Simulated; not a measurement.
# C₆H₁₈ClN₃Sn: a spread of methods and bases, part 2 of 2

Gaussian basis; the settings change from run to run. The steps go on from the part before.

**6. LC-wPBE/ANO-RCC-VTZP**

Set apart from the defaults: coordinates scaled by 1.12.

Input file in.yaml:

```yaml
crystal:
  periodic: [false, false, false]
  atoms:
    - {symbol: C, position_ang: [-1.999561, 1.181946, 1.868576]}
    - {symbol: N, position_ang: [-0.470739, 0.706215, 2.083841]}
    - {symbol: C, position_ang: [-0.178420, 0.097526, 3.550665]}
    - {symbol: Sn, position_ang: [0.728310, 0.020949, 0.323918]}
    - {symbol: Cl, position_ang: [3.235613, 0.039979, 1.086033]}
    - {symbol: N, position_ang: [0.272526, 1.507240, -1.299951]}
    - {symbol: C, position_ang: [0.522122, 3.078440, -1.007584]}
    - {symbol: C, position_ang: [0.567030, 1.088573, -2.833051]}
    - {symbol: N, position_ang: [0.353257, -2.097524, -0.327985]}
    - {symbol: C, position_ang: [-1.169082, -2.526292, -0.655538]}
    - {symbol: C, position_ang: [1.456750, -2.926333, -1.164687]}
    - {symbol: H, position_ang: [-2.163409, 1.613079, 0.735130]}
    - {symbol: H, position_ang: [-2.817352, 0.275654, 2.053141]}
    - {symbol: H, position_ang: [-2.278227, 2.086058, 2.655351]}
    - {symbol: H, position_ang: [-0.857150, -0.901313, 3.802444]}
    - {symbol: H, position_ang: [1.000860, -0.205786, 3.667155]}
    - {symbol: H, position_ang: [-0.428009, 0.938376, 4.412947]}
    - {symbol: H, position_ang: [1.675108, 3.438248, -1.255521]}
    - {symbol: H, position_ang: [0.290006, 3.340483, 0.165034]}
    - {symbol: H, position_ang: [-0.233246, 3.760398, -1.698503]}
    - {symbol: H, position_ang: [0.371068, -0.108304, -2.999025]}
    - {symbol: H, position_ang: [-0.191858, 1.693622, -3.588534]}
    - {symbol: H, position_ang: [1.719865, 1.338753, -3.193307]}
    - {symbol: H, position_ang: [-1.335880, -3.719493, -0.406565]}
    - {symbol: H, position_ang: [-1.485866, -2.351469, -1.835989]}
    - {symbol: H, position_ang: [-1.959086, -1.898731, 0.039219]}
    - {symbol: H, position_ang: [2.586251, -2.570887, -0.859495]}
    - {symbol: H, position_ang: [1.366068, -4.125922, -0.907581]}
    - {symbol: H, position_ang: [1.333899, -2.805294, -2.387403]}
basis:
  gaussian: {orbitals: ANO-RCC-VTZP}
hamiltonian: {xc: {name: LC-wPBE}}
output: {forces: true}
```

Command:

```
> dft run in.yaml --threads 11 --pin off --events-out ev --progress --plain --max-ram 110592MiB --backend cuda --devices 0, --max-vram 75GiB
```

What it wrote:

```text
Functional definition: LC-wPBE
  name "LC-wPBE"
  cite "Vydrov & Scuseria, J. Chem. Phys. 125, 234109 (2006) doi:10.1063/1.2409292"
  cite "Heyd & Scuseria, J. Chem. Phys. 120, 7274 (2004) doi:10.1063/1.1668634"
  cite "Ernzerhof & Perdew, J. Chem. Phys. 109, 3313 (1998) doi:10.1063/1.476928"
  cite "Perdew, Burke & Ernzerhof, Phys. Rev. Lett. 77, 3865 (1996) doi:10.1103/PhysRevLett.77.3865"
  parent pbe
  parameter omega = 0.4/bohr
  exchange = pbe_x_sr(omega) + exact_x_lr(omega)
  correlation = pbe_c
4002 factors; their error is unknown
1498 factors; integrals over basis functions are off by at most 2.6e-5 eV
mean field evaluation 1: about -191589.3505 eV, gradient 6.2e1 eV
mean field evaluation 2: about -191589.6738 eV, gradient 6.6e1 eV
mean field evaluation 4: about -191598.5083 eV, gradient 3.3e0 eV
mean field evaluation 8: about -191598.5624 eV, gradient 2.1e-1 eV
mean field evaluation 16: about -191598.4494 eV, gradient 1.0e-3 eV
mean field -191598.44935532 eV, -7041.1131437147 hartree, gradient 6.9e-5 eV, S^2 0.000000; 0 other end points of the search recorded, 0 dependent functions left out
the calculation of the forces begins
reference -191598.44935534 eV, -7041.1131437154 hartree; 71, 71 occupied and 553, 553 virtual orbitals, 4002 factors
Total energy: -191598.44935534 eV, -7041.1131437154 hartree
Relativity: scalar
Atom 0 at    -1.999561     1.181946     1.868576 Å, force    -0.028325    -0.239811     0.029884 eV/Å
Atom 1 at    -0.470739     0.706215     2.083841 Å, force    -0.956445    -0.603177     0.661773 eV/Å
Atom 2 at    -0.178420     0.097526     3.550665 Å, force    -0.151146    -0.134990    -0.064282 eV/Å
Atom 3 at     0.728310     0.020949     0.323918 Å, force    -0.685664     0.035690    -0.263488 eV/Å
Atom 4 at     3.235613     0.039979     1.086033 Å, force    -2.428258    -0.051205    -0.704782 eV/Å
Atom 5 at     0.272526     1.507240    -1.299951 Å, force     1.094380     0.750116    -0.734612 eV/Å
Atom 6 at     0.522122     3.078440    -1.007584 Å, force     0.263469    -0.037752    -0.105192 eV/Å
Atom 7 at     0.567030     1.088573    -2.833051 Å, force     0.248914     0.107216     0.043778 eV/Å
Atom 8 at     0.353257    -2.097524    -0.327985 Å, force    -0.428358    -0.524162    -1.255841 eV/Å
Atom 9 at    -1.169082    -2.526292    -0.655538 Å, force     0.075481     0.024337    -0.204755 eV/Å
Atom 10 at     1.456750    -2.926333    -1.164687 Å, force    -0.119211     0.088745    -0.150994 eV/Å
Atom 11 at    -2.163409     1.613079     0.735130 Å, force     0.674669    -1.218690     3.028745 eV/Å
Atom 12 at    -2.817352     0.275654     2.053141 Å, force     2.296454     2.339808    -0.477415 eV/Å
Atom 13 at    -2.278227     2.086058     2.655351 Å, force     0.991132    -2.467849    -2.050498 eV/Å
Atom 14 at    -0.857150    -0.901313     3.802444 Å, force     1.779695     2.688141    -0.811123 eV/Å
Atom 15 at     1.000860    -0.205786     3.667155 Å, force    -3.175085     0.893473    -0.548203 eV/Å
Atom 16 at    -0.428009     0.938376     4.412947 Å, force     0.616019    -2.124207    -2.524828 eV/Å
Atom 17 at     1.675108     3.438248    -1.255521 Å, force    -3.074272    -1.093338     0.645632 eV/Å
Atom 18 at     0.290006     3.340483     0.165034 Å, force     0.584169    -0.949222    -3.149275 eV/Å
Atom 19 at    -0.233246     3.760398    -1.698503 Å, force     1.956848    -2.054811     1.780778 eV/Å
Atom 20 at     0.371068    -0.108304    -2.999025 Å, force     0.485883     3.231222     0.688980 eV/Å
Atom 21 at    -0.191858     1.693622    -3.588534 Å, force     1.956719    -1.534578     2.253496 eV/Å
Atom 22 at     1.719865     1.338753    -3.193307 Å, force    -3.071875    -0.637230     1.094905 eV/Å
Atom 23 at    -1.335880    -3.719493    -0.406565 Å, force     0.680932     3.228104    -0.604369 eV/Å
Atom 24 at    -1.485866    -2.351469    -1.835989 Å, force     0.966042    -0.408176     3.145198 eV/Å
Atom 25 at    -1.959086    -1.898731     0.039219 Å, force     2.325347    -1.584356    -1.792226 eV/Å
Atom 26 at     2.586251    -2.570887    -0.859495 Å, force    -3.172364    -0.799643    -0.681379 eV/Å
Atom 27 at     1.366068    -4.125922    -0.907581 Å, force     0.062085     3.310765    -0.543020 eV/Å
Atom 28 at     1.333899    -2.805294    -2.387403 Å, force     0.232767    -0.234418     3.293115 eV/Å
Dipole moment:    -0.668068    -0.016218    -0.314362 e Å
```

It took 15 s on 1 × H100 with 11 threads of AMD EPYC 7R13, shared host; peak host memory 2.9 GiB.

Largest force 3.358 eV/Å, dipole 3.55 D.

**7. RPBE/STO-3G**

Options: D3(BJ) dispersion.

Input file in.yaml:

```yaml
crystal:
  periodic: [false, false, false]
  atoms:
    - {symbol: C, position_ang: [-1.785322, 1.055309, 1.668372]}
    - {symbol: N, position_ang: [-0.420303, 0.630549, 1.860572]}
    - {symbol: C, position_ang: [-0.159303, 0.087077, 3.170236]}
    - {symbol: Sn, position_ang: [0.650277, 0.018705, 0.289212]}
    - {symbol: Cl, position_ang: [2.888941, 0.035695, 0.969673]}
    - {symbol: N, position_ang: [0.243327, 1.345750, -1.160671]}
    - {symbol: C, position_ang: [0.466181, 2.748607, -0.899629]}
    - {symbol: C, position_ang: [0.506277, 0.971940, -2.529510]}
    - {symbol: N, position_ang: [0.315408, -1.872790, -0.292844]}
    - {symbol: C, position_ang: [-1.043823, -2.255618, -0.585302]}
    - {symbol: C, position_ang: [1.300670, -2.612798, -1.039899]}
    - {symbol: H, position_ang: [-1.931615, 1.440249, 0.656366]}
    - {symbol: H, position_ang: [-2.515493, 0.246119, 1.833162]}
    - {symbol: H, position_ang: [-2.034131, 1.862551, 2.370849]}
    - {symbol: H, position_ang: [-0.765312, -0.804744, 3.395039]}
    - {symbol: H, position_ang: [0.893625, -0.183737, 3.274246]}
    - {symbol: H, position_ang: [-0.382151, 0.837836, 3.940131]}
    - {symbol: H, position_ang: [1.495632, 3.069864, -1.121001]}
    - {symbol: H, position_ang: [0.258934, 2.982574, 0.147352]}
    - {symbol: H, position_ang: [-0.208255, 3.357499, -1.516521]}
    - {symbol: H, position_ang: [0.331311, -0.096700, -2.677701]}
    - {symbol: H, position_ang: [-0.171302, 1.512162, -3.204048]}
    - {symbol: H, position_ang: [1.535594, 1.195315, -2.851167]}
    - {symbol: H, position_ang: [-1.192750, -3.320976, -0.363005]}
    - {symbol: H, position_ang: [-1.326666, -2.099526, -1.639276]}
    - {symbol: H, position_ang: [-1.749184, -1.695295, 0.035017]}
    - {symbol: H, position_ang: [2.309153, -2.295435, -0.767407]}
    - {symbol: H, position_ang: [1.219704, -3.683859, -0.810340]}
    - {symbol: H, position_ang: [1.190981, -2.504726, -2.131610]}
basis:
  gaussian: {orbitals: STO-3G}
hamiltonian: {xc: {name: RPBE}, dispersion: d3bj}
output: {forces: true}
```

Command:

```
> dft run in.yaml --threads 11 --pin off --events-out ev --progress --plain --max-ram 110592MiB --backend cpu
```

What it wrote (excerpt; [...] marks lines left out):

```text
Functional definition: RPBE
  name "RPBE"
  cite "Hammer, Hansen & Nørskov, Phys. Rev. B 59, 7413 (1999) doi:10.1103/PhysRevB.59.7413"
  cite "Perdew, Burke & Ernzerhof, Phys. Rev. Lett. 77, 3865 (1996) doi:10.1103/PhysRevLett.77.3865"
[...]
1368 factors; integrals over basis functions are off by at most 4.4e-5 eV
[...]
mean field -185557.09701885 eV, -6819.0975403248 hartree, gradient 1.4e-5 eV, S^2 0.000000; 0 other end points of the search recorded, 0 dependent functions left out
[...]
reference -185557.09705831 eV, -6819.0975417752 hartree; 71, 71 occupied and 28, 28 virtual orbitals, 1368 factors
Total energy: -185561.10543152 eV, -6819.2448467736 hartree
Atom 0 at    -1.785322     1.055309     1.668372 Å, force    -0.849921     0.307497     0.124263 eV/Å
Atom 1 at    -0.420303     0.630549     1.860572 Å, force     2.179508    -0.173867    -2.517215 eV/Å
[...]
Atom 19 at    -0.208255     3.357499    -1.516521 Å, force    -0.368437     0.525889    -0.425454 eV/Å
Atom 20 at     0.331311    -0.096700    -2.677701 Å, force    -0.096862    -0.731626    -0.039586 eV/Å
Atom 21 at    -0.171302     1.512162    -3.204048 Å, force    -0.366675     0.385228    -0.574717 eV/Å
Atom 22 at     1.535594     1.195315    -2.851167 Å, force     0.708017     0.128881    -0.350916 eV/Å
Atom 23 at    -1.192750    -3.320976    -0.363005 Å, force    -0.206428    -0.763355     0.035599 eV/Å
Atom 24 at    -1.326666    -2.099526    -1.639276 Å, force    -0.306440     0.055199    -0.738446 eV/Å
Atom 25 at    -1.749184    -1.695295     0.035017 Å, force    -0.429223     0.433636     0.416480 eV/Å
Atom 26 at     2.309153    -2.295435    -0.767407 Å, force     0.713794     0.309313     0.224157 eV/Å
Atom 27 at     1.219704    -3.683859    -0.810340 Å, force    -0.005070    -0.781579     0.023705 eV/Å
Atom 28 at     1.190981    -2.504726    -2.131610 Å, force     0.016300    -0.001923    -0.787769 eV/Å
Dipole moment:    -0.526701    -0.010766    -0.274628 e Å
```

Wall time 1.5 s (11 threads of AMD EPYC 7R13, shared host).

Largest force 3.389 eV/Å, dipole 2.85 D.

**8. r2SCAN50/def2-SVPD**

Options: finite nuclei, D4 dispersion.

in.yaml: that of step 7 with these lines changed.

```diff
@@ -33,4 +33,3 @@
 basis:
-  gaussian: {orbitals: STO-3G}
-hamiltonian: {xc: {name: RPBE}, dispersion: d3bj}
-output: {forces: true}
+  gaussian: {orbitals: def2-SVPD, nuclear_model: gaussian}
+hamiltonian: {xc: {name: r2SCAN50}, dispersion: d4}
```

Command:

```
> dft run in.yaml --threads 11 --pin off --events-out ev --progress --plain --max-ram 110592MiB --backend cuda --devices 0, --max-vram 75GiB
```

What it wrote (excerpt; [...] marks lines left out):

```text
Functional definition: r2SCAN50
  name "r2SCAN50"
  cite "Bursch, Neugebauer, Ehlert & Grimme, J. Chem. Phys. 156, 134105 (2022) doi:10.1063/5.0086040"
  cite "Furness, Kaplan, Ning, Perdew & Sun, J. Phys. Chem. Lett. 11, 8208 (2020) doi:10.1021/acs.jpclett.0c02405"
  cite "Furness, Kaplan, Ning, Perdew & Sun, J. Phys. Chem. Lett. 11, 9248 (2020) doi:10.1021/acs.jpclett.0c03077"
  parent r2scan
[...]
3725 factors; their error is unknown
[...]
mean field -29320.38282753 eV, -1077.5041948423 hartree, gradient 2.1e-5 eV, S^2 0.000000; 0 other end points of the search recorded, 0 dependent functions left out
reference -29320.38284087 eV, -1077.5041953328 hartree; 57, 57 occupied and 326, 326 virtual orbitals, 3725 factors
Total energy: -29320.71926870 eV, -1077.5165588274 hartree
```

It took 2.4 s on 1 × H100 with 11 threads of AMD EPYC 7R13, shared host.

**9. r2SCAN0/def2-mTZVPP**

Options: charge +1, multiplicity 2, D3(BJ) with three-body dispersion.

in.yaml: that of step 8 with these lines changed.

```diff
@@ -33,3 +33,5 @@
 basis:
-  gaussian: {orbitals: def2-SVPD, nuclear_model: gaussian}
-hamiltonian: {xc: {name: r2SCAN50}, dispersion: d4}
+  gaussian: {orbitals: def2-mTZVPP}
+total_charge: 1
+magnetization: {spin_polarized: true, initial_magnetization: 1}
+hamiltonian: {xc: {name: r2SCAN0}, dispersion: d3bjatm}
```

Same command.

What it wrote (excerpt; [...] marks lines left out):

```text
Functional definition: r2SCAN0
  name "r2SCAN0"
  cite "Bursch, Neugebauer, Ehlert & Grimme, J. Chem. Phys. 156, 134105 (2022) doi:10.1063/5.0086040"
  cite "Furness, Kaplan, Ning, Perdew & Sun, J. Phys. Chem. Lett. 11, 8208 (2020) doi:10.1021/acs.jpclett.0c02405"
  cite "Furness, Kaplan, Ning, Perdew & Sun, J. Phys. Chem. Lett. 11, 9248 (2020) doi:10.1021/acs.jpclett.0c03077"
  parent r2scan
[...]
3309 factors; their error is unknown
[...]
mean field -29329.47328873 eV, -1077.8382631298 hartree, gradient 1.2e-5 eV, S^2 0.777512; 5 other end points of the search recorded, 0 dependent functions left out
reference -29329.47330230 eV, -1077.8382636286 hartree; 57, 56 occupied and 282, 283 virtual orbitals, 3309 factors
Total energy: -29329.80476960 eV, -1077.8504448273 hartree
```

Wall time 7.5 s (1 × H100 with 11 threads of AMD EPYC 7R13, shared host).

⟨S²⟩ 0.778.

**10. revPBE/def2-TZVP**

Options: high accuracy.

in.yaml: that of step 9 with these lines changed.

```diff
@@ -33,5 +33,4 @@
 basis:
-  gaussian: {orbitals: def2-mTZVPP}
-total_charge: 1
-magnetization: {spin_polarized: true, initial_magnetization: 1}
-hamiltonian: {xc: {name: r2SCAN0}, dispersion: d3bjatm}
+  gaussian: {orbitals: def2-TZVP}
+hamiltonian: {xc: {name: revPBE}}
+accuracy: high
```

Same command.

What it wrote:

```text
Functional definition: revPBE
  name "revPBE"
  cite "Zhang & Yang, Phys. Rev. Lett. 80, 890 (1998) doi:10.1103/PhysRevLett.80.890"
  cite "Perdew, Burke & Ernzerhof, Phys. Rev. Lett. 77, 3865 (1996) doi:10.1103/PhysRevLett.77.3865"
  parameter kappa = 1.245
  parameter beta = 0.06672455060314922
  exchange = pbe_x(kappa = kappa, mu = beta*pi^2/3)
  correlation = pbe_c(beta = beta)
9201 factors; integrals over basis functions are off by at most 1.8e-7 eV
mean field evaluation 1: about -29300.2939 eV, gradient 1.3e2 eV
mean field evaluation 2: about -29133.1787 eV, gradient 2.7e2 eV
mean field evaluation 4: about -29338.9352 eV, gradient 2.6e1 eV
mean field evaluation 8: about -29340.2839 eV, gradient 4.1e-1 eV
mean field evaluation 16: about -29340.2673 eV, gradient 2.9e-3 eV
mean field evaluation 32: about -29340.2673 eV, gradient 6.0e-8 eV
mean field -29340.26733387 eV, -1078.2349369723 hartree, gradient 6.0e-8 eV, S^2 0.000000; 0 other end points of the search recorded, 0 dependent functions left out
reference -29340.26734199 eV, -1078.2349372707 hartree; 57, 57 occupied and 417, 417 virtual orbitals, 9201 factors
Total energy: -29340.26734199 eV, -1078.2349372707 hartree
```

Wall time 8 s (1 × H100 with 11 threads of AMD EPYC 7R13, shared host); peak host memory 2.4 GiB.

**11. All runs side by side**

| level | charge | multiplicity | geometry | functions | energy (eV) | time |
| --- | --- | --- | --- | --- | --- | --- |
| BLYP/STO-3G | 0 | 1 | relaxed | 99 | -185550.750 | 1.5 s |
| RPBE/def2-TZVP | 0 | 1 | shaken | 474 | -29348.481 | 2.1 s |
| SPW92/def2-TZVPP | 0 | 1 | shaken | 623 | -29190.954 | 2.2 s |
| wB97X-V/def2-TZVPD | 0 | 1 | relaxed | 597 | -29340.042 | 5 s |
| LC-wPBE/ANO-RCC-VTZP | 0 | 1 | scaled | 624 | -191598.449 | 15 s |
| RPBE/STO-3G | 0 | 1 | relaxed | 99 | -185561.105 | 1.5 s |
| r2SCAN50/def2-SVPD | 0 | 1 | relaxed | 383 | -29320.719 | 2.4 s |
| r2SCAN0/def2-mTZVPP | 1 | 2 | relaxed | 339 | -29329.805 | 7.5 s |
| revPBE/def2-TZVP | 0 | 1 | relaxed | 474 | -29340.267 | 8 s |

**12. Results**

The summary covers parts 1 to 2.

```
                                         quantity                       value
                                             runs                           9
                                         quickest          BLYP/STO-3G, 1.5 s
                                          slowest  LC-wPBE/ANO-RCC-VTZP, 15 s
spread of total energies, same state and geometry                 156240.4 eV
                  dipole, same state and geometry              2.46 to 2.85 D
```

In words: LC-wPBE/ANO-RCC-VTZP took 10 times as long as BLYP/STO-3G. The jobs differ in tasks and options as well as level. The totals spread over 156240 eV; they can't be compared across methods or bases. At the PBE0-D4/def2-TZVP geometry and in the same state, runs without warnings or point charges leave forces up to 3.70 eV/Å (BLYP/STO-3G), against 17.6 eV/Å where the atoms were moved. At that geometry and state the dipole changes by 16 % between the lowest and highest value.
